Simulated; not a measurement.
# YbHf: one candidate of a structure search, part 2 of 2

Aim: relax a trial structure of YbHf and see where it ends.

DFT PBE, scalar-relativistic, plane waves, PAW. Earlier steps stand in the parts before.

### 4 Spin check on a coarse mesh

input.yaml

```yaml
crystal:
  lattice:
    - [0.0, 3.0345668822, 3.0345668822]
    - [3.0345668822, 0.0, 3.0345668822]
    - [3.0345668822, 3.0345668822, 0.0]
  atoms:
    - { symbol: Yb, position: [0.0, 0.0, 0.0], spin: 1.0 }
    - { symbol: Hf, position: [0.5, 0.5, 0.5] }
basis:
  ecutwfc: 420
kpoints:
  mp_grid: { grid: [6, 6, 6] }
hamiltonian:
  xc: pbe
scf:
  occupations: { method: gaussian, width: 0.1 }
  lower_state_search: "off"
output:
  forces: true
  stress: true
  eigenvalues: true
  populations: true
magnetization:
  spin_polarized: true
```

On the command line:

```sh
$ dft run input.yaml --threads 1 --pin off --max-ram 2560MiB --backend cpu --events-out ev --progress --plain --runs-dir out
```

The program printed, cut to the lines that bear on the results:

```text
[...]
SCF converged after 31 iterations
Magnetization: 0.1999 μB (25.1000 up, 24.9000 down)
Absolute magnetization: 0.2205 μB (∫|ρ↑−ρ↓|, with the PAW one-centre terms)
Spin contamination: 0.0036 ħ² per cell (⟨S²⟩ above its minimum at these occupations)
Per-site moments (μB) at R_I (Å): [(0.023116999294196562, 1.2517588389075), (0.10680848421282961, 1.2517588389075)]
Free energy (F): -29513.980545 eV
[...]
E sigma→0 (E₀):  -29513.970963 eV
Entropy (-TS):   -0.019165 eV (-9.582 meV/atom)
Fermi energy:    14.540958 eV
[...]
--- Forces (eV/Å), atoms counted from 1 ---
  atom   1  Yb    -0.00000000     0.00000000     0.00000000
  atom   2  Hf     0.00000000    -0.00000000     0.00000000
[...]
--- Stress (GPa, compression-positive) ---
        0.139315      -0.000000      -0.000000
       -0.000000       0.139315       0.000000
       -0.000000      -0.000000       0.139315
  P = ⅓ Tr σ = 0.1393 GPa (1.393 kbar)
--- Band table (eV; the first three rows and the last of 32) ---
[...]
--- Löwdin populations: 2 sites ---
  site symbol       q [e]    m [muB]
     0     Yb     24.5134     0.0358
     1     Hf     25.4267     0.1625
  spilling = 0.001198 (of n_electrons = 50.000000)
```

Wall time 9.6 s (1 thread of Arm Neoverse V2, shared host); peak memory 0.35 GiB.

Site by site:

```csv
atom,moment in the atom's sphere (μB),Löwdin electrons
Yb1,0.02,24.51
Hf2,0.11,25.43
```

The same cell is solved with trial moments on Yb. The largest site moment that stays is 0.11 μB and the cell's total 0.20 μB. The workflow keeps spin only above 0.25 μB on a site, so the next run goes without spin.

### 5 Relaxation on the finer mesh

The end of the coarse run is made exact in the group found at a tolerance of 0.06 Å and reduced to its primitive cell.

input.yaml

```yaml
crystal:
  lattice:
    - [0.0, 3.0345668822, 3.0345668822]
    - [3.0345668822, 0.0, 3.0345668822]
    - [3.0345668822, 3.0345668822, 0.0]
  atoms:
    - { symbol: Yb, position: [0.0, 0.0, 0.0] }
    - { symbol: Hf, position: [0.5, 0.5, 0.5] }
basis:
  ecutwfc: 420
kpoints:
  mp_grid: { grid: [16, 16, 16] }
hamiltonian:
  xc: pbe
scf:
  occupations: { method: gaussian, width: 0.1 }
output:
  forces: true
  stress: true
  eigenvalues: true
relax:
  adjacent_minimum: "off"
  f_tol: 0.01
  max_steps: 80
  cell: { stress_tol: 0.05 }
```

On the command line:

```sh
$ dft run input.yaml --threads 1 --pin off --max-ram 2560MiB --backend cpu --events-out ev --progress --plain --runs-dir out
```

The program printed, cut to the lines that bear on the results:

```text
Warning: RAYON_NUM_THREADS=1 ignored (pool sized by the plan → 1); use --threads N
[...]
[... 4 set-up lines as earlier in the session ...]
[...]
Crystal: 2 atoms, lattice volume = 55.888 Å³
Basis set: ecut = 420 eV, 1067 PW (Γ), exchange–correlation on 60×60×60 points (8 copies of the dense FFT grid, shifted against one another)
Bands: 30, of which v1, the nominal top of the filled ones, is band 25 counted from 1 (24 counted from 0)
[... 1 set-up line as earlier in the session ...]
Space group: Fm-3m (ITA 225), of the structure as read, at distance tolerance 3.8e-5 Å
k-points: 145 of 4096
[...]
SCF iter   1: F=—  HF=-29513.995489 eV  |F-HF|=—  |Δ(HF+E_count)|=         —  Δρ=2.50e-2  dr2=4.64e-1  ethr=1.77e-3  ⟨swp⟩=5.4  Hψ=17283  notcnv=0
[...]
  atom   1  Yb    -0.00000000     0.00000000     0.00000000
  atom   2  Hf     0.00000000     0.00000000     0.00000000
[...]
--- Stress (GPa, compression-positive) ---
       -0.011561      -0.000000      -0.000000
        0.000000      -0.011561       0.000000
       -0.000000      -0.000000      -0.011561
  P = ⅓ Tr σ = -0.0116 GPa (-0.116 kbar)
--- Band table (eV; the first three rows and the last of 145) ---
[...]
--- Relaxed structure (2 steps of the walk, 2 accepted, 1 SCFs on fresh bases) ---
  F+E_penalty+E_count = -29513.95342292 eV   max|allowed force component| = 1.488e-28 eV/Å   (the final SCF, on the basis selected at the relaxed cell)
  cell:  # Å, volume = 56.6931 Å³
    - [-2.2929174148030154e-34, 3.049065966577519, 3.049065966577519]
    - [3.049065966577519, -2.9298389189149645e-34, 3.049065966577519]
    - [3.049065966577519, 3.049065966577519, -2.9298389189149645e-34]
  atoms:
    - { symbol: Yb, position: [-4.462480296909882e-36, 3.636095056741385e-36, 9.916622882021956e-37] }
    - { symbol: Hf, position: [0.49999999999999994, 0.49999999999999994, 0.49999999999999994] }
```

Wall time 43 s (1 thread of Arm Neoverse V2, shared host); peak memory 0.5 GiB.

Step by step:

| step | E - E(step 1) (eV/cell) | largest force component (eV/Å) | pressure (GPa) | volume (Å³) |
| --- | --- | --- | --- | --- |
| 1 | 0.0000 | 0.0000 | 0.51 | 55.89 |
| 2 | -0.0011 | 0.0000 | -0.01 | 56.69 |
| 3 | -0.0012 | 0.0000 | -0.01 | 56.69 |

Step 1 is the start. Step 3 repeats the geometry before it on a plane-wave basis chosen anew for that cell, so its energy need not be comparable with the rows above.

Lengths and angles in the start's conventional setting:

|  | before | after | change |
| --- | --- | --- | --- |
| a (Å) | 6.069 | 6.098 | +0.5 % |
| b (Å) | 6.069 | 6.098 | +0.5 % |
| c (Å) | 6.069 | 6.098 | +0.5 % |
| volume (Å³/atom) | 27.94 | 28.35 | +1.4 % |
| shortest distance (Å) | 3.035 | 3.049 | +0.5 % |
| space group (0.01 Å) | Fm-3m | Fm-3m | same |

The run keeps the 48 symmetry operations of the start, so it could not have lowered the symmetry.

### 6 Changed: mp_grid.grid [8, 8, 8], dispersion d3bj

input.yaml: that of step 5 with these lines changed.

```diff
@@ -11,5 +11,6 @@
 kpoints:
-  mp_grid: { grid: [16, 16, 16] }
+  mp_grid: { grid: [8, 8, 8] }
 hamiltonian:
   xc: pbe
+  dispersion: d3bj
 scf:
@@ -18,4 +19,4 @@
   forces: true
+  eigenvalues: true
   stress: true
-  eigenvalues: true
 relax:
```

On the command line:

```sh
$ dft run input.yaml --threads 1 --pin off --max-ram 2560MiB --backend cpu --events-out ev --progress --plain --runs-dir out
```

The program printed, cut to the lines that bear on the results:

```text
Warning: RAYON_NUM_THREADS=1 ignored (pool sized by the plan → 1); use --threads N
[...]
[... 4 set-up lines as earlier in the session ...]
[...]
Crystal: 2 atoms, lattice volume = 55.888 Å³
Basis set: ecut = 420 eV, 1067 PW (Γ), exchange–correlation on 60×60×60 points (8 copies of the dense FFT grid, shifted against one another)
Bands: 30, of which v1, the nominal top of the filled ones, is band 25 counted from 1 (24 counted from 0)
[... 2 set-up lines as earlier in the session ...]
k-points: 29 of 512
[...]
SCF iter   1: F=—  HF=-29514.750306 eV  |F-HF|=—  |Δ(HF+E_count)|=         —  Δρ=2.58e-2  dr2=4.88e-1  ethr=1.77e-3  ⟨swp⟩=5.4  Hψ=3510  notcnv=0
[...]
Fermi energy:    15.340112 eV
[...]
--- Forces (eV/Å), atoms counted from 1 ---
  atom   1  Yb    -0.00000000    -0.00000000     0.00000000
  atom   2  Hf     0.00000000    -0.00000000    -0.00000000
[...]
--- Stress (GPa, compression-positive) ---
        0.030083      -0.000000      -0.000000
       -0.000000       0.030083      -0.000000
       -0.000000      -0.000000       0.030083
  P = ⅓ Tr σ = 0.0301 GPa (0.301 kbar)
--- Band table (eV; the first three rows and the last of 29) ---
[...]
--- Relaxed structure (2 steps of the walk, 2 accepted, 1 SCFs on fresh bases) ---
  F+E_penalty+E_count = -29514.71860590 eV   max|allowed force component| = 3.126e-29 eV/Å   (the final SCF, on the basis selected at the relaxed cell)
  cell:  # Å, volume = 53.3913 Å³
    - [-5.095372032895588e-35, 2.9886846350576093, 2.9886846350576093]
    - [2.9886846350576093, -3.310671576570053e-34, 2.9886846350576093]
    - [2.9886846350576093, 2.9886846350576093, -1.7820599667013758e-34]
  atoms:
    - { symbol: Yb, position: [1.256105565056115e-35, -6.611081921347975e-36, -1.3222163842695947e-35] }
    - { symbol: Hf, position: [0.5, 0.5, 0.5] }
```

It took 9.4 s on 1 thread of Arm Neoverse V2, shared host; peak memory 0.37 GiB.

```csv
run,ending,energy change,pressure (GPa),gap (eV),force (eV/Å),cycles,time
step 5,converged,0,0.0,0.00,0.00,-,43 s
variant,converged,-382.6 meV/atom (offset of the dispersion model),0.0,0.00,0.00,-,9.4 s
```

Changing the k-point mesh and dispersion term moves the energy by -382.6 meV/atom, and the final volume goes from 56.69 to 53.39 Å³. Cost: 9.4 s against 43 s.

### 7 Outcome

This closing draws on all 2 parts. Changes of volume or cell count from the first structure of part 1.

| quantity | value |
| --- | --- |
| symmetry at the end (tolerance 0.05 Å) | space group Fm-3m (No. 225) |
| conventional cell | a = 6.098 Å, b = 6.098 Å, c = 6.098 Å, α = 90.00°, β = 90.00°, γ = 90.00° |
| volume | 28.35 Å³/atom |
| energy over the elements | +1.22 eV/atom |
| gap on the mesh | none (metal) |

What this shows: The space group Fm-3m (No. 225) is kept, and the volume per atom grows by 28.3 % from the first guess. With a positive formation energy it can't be a ground state. No finished test with a distortion of lower symmetry is shown, so the end may be a saddle point. The runs treat Hf, Yb without spin-orbit coupling. Where the f shell of Ce or Yb is open, it has no Hubbard U here, which places its levels poorly. Other magnetic orders were not searched.
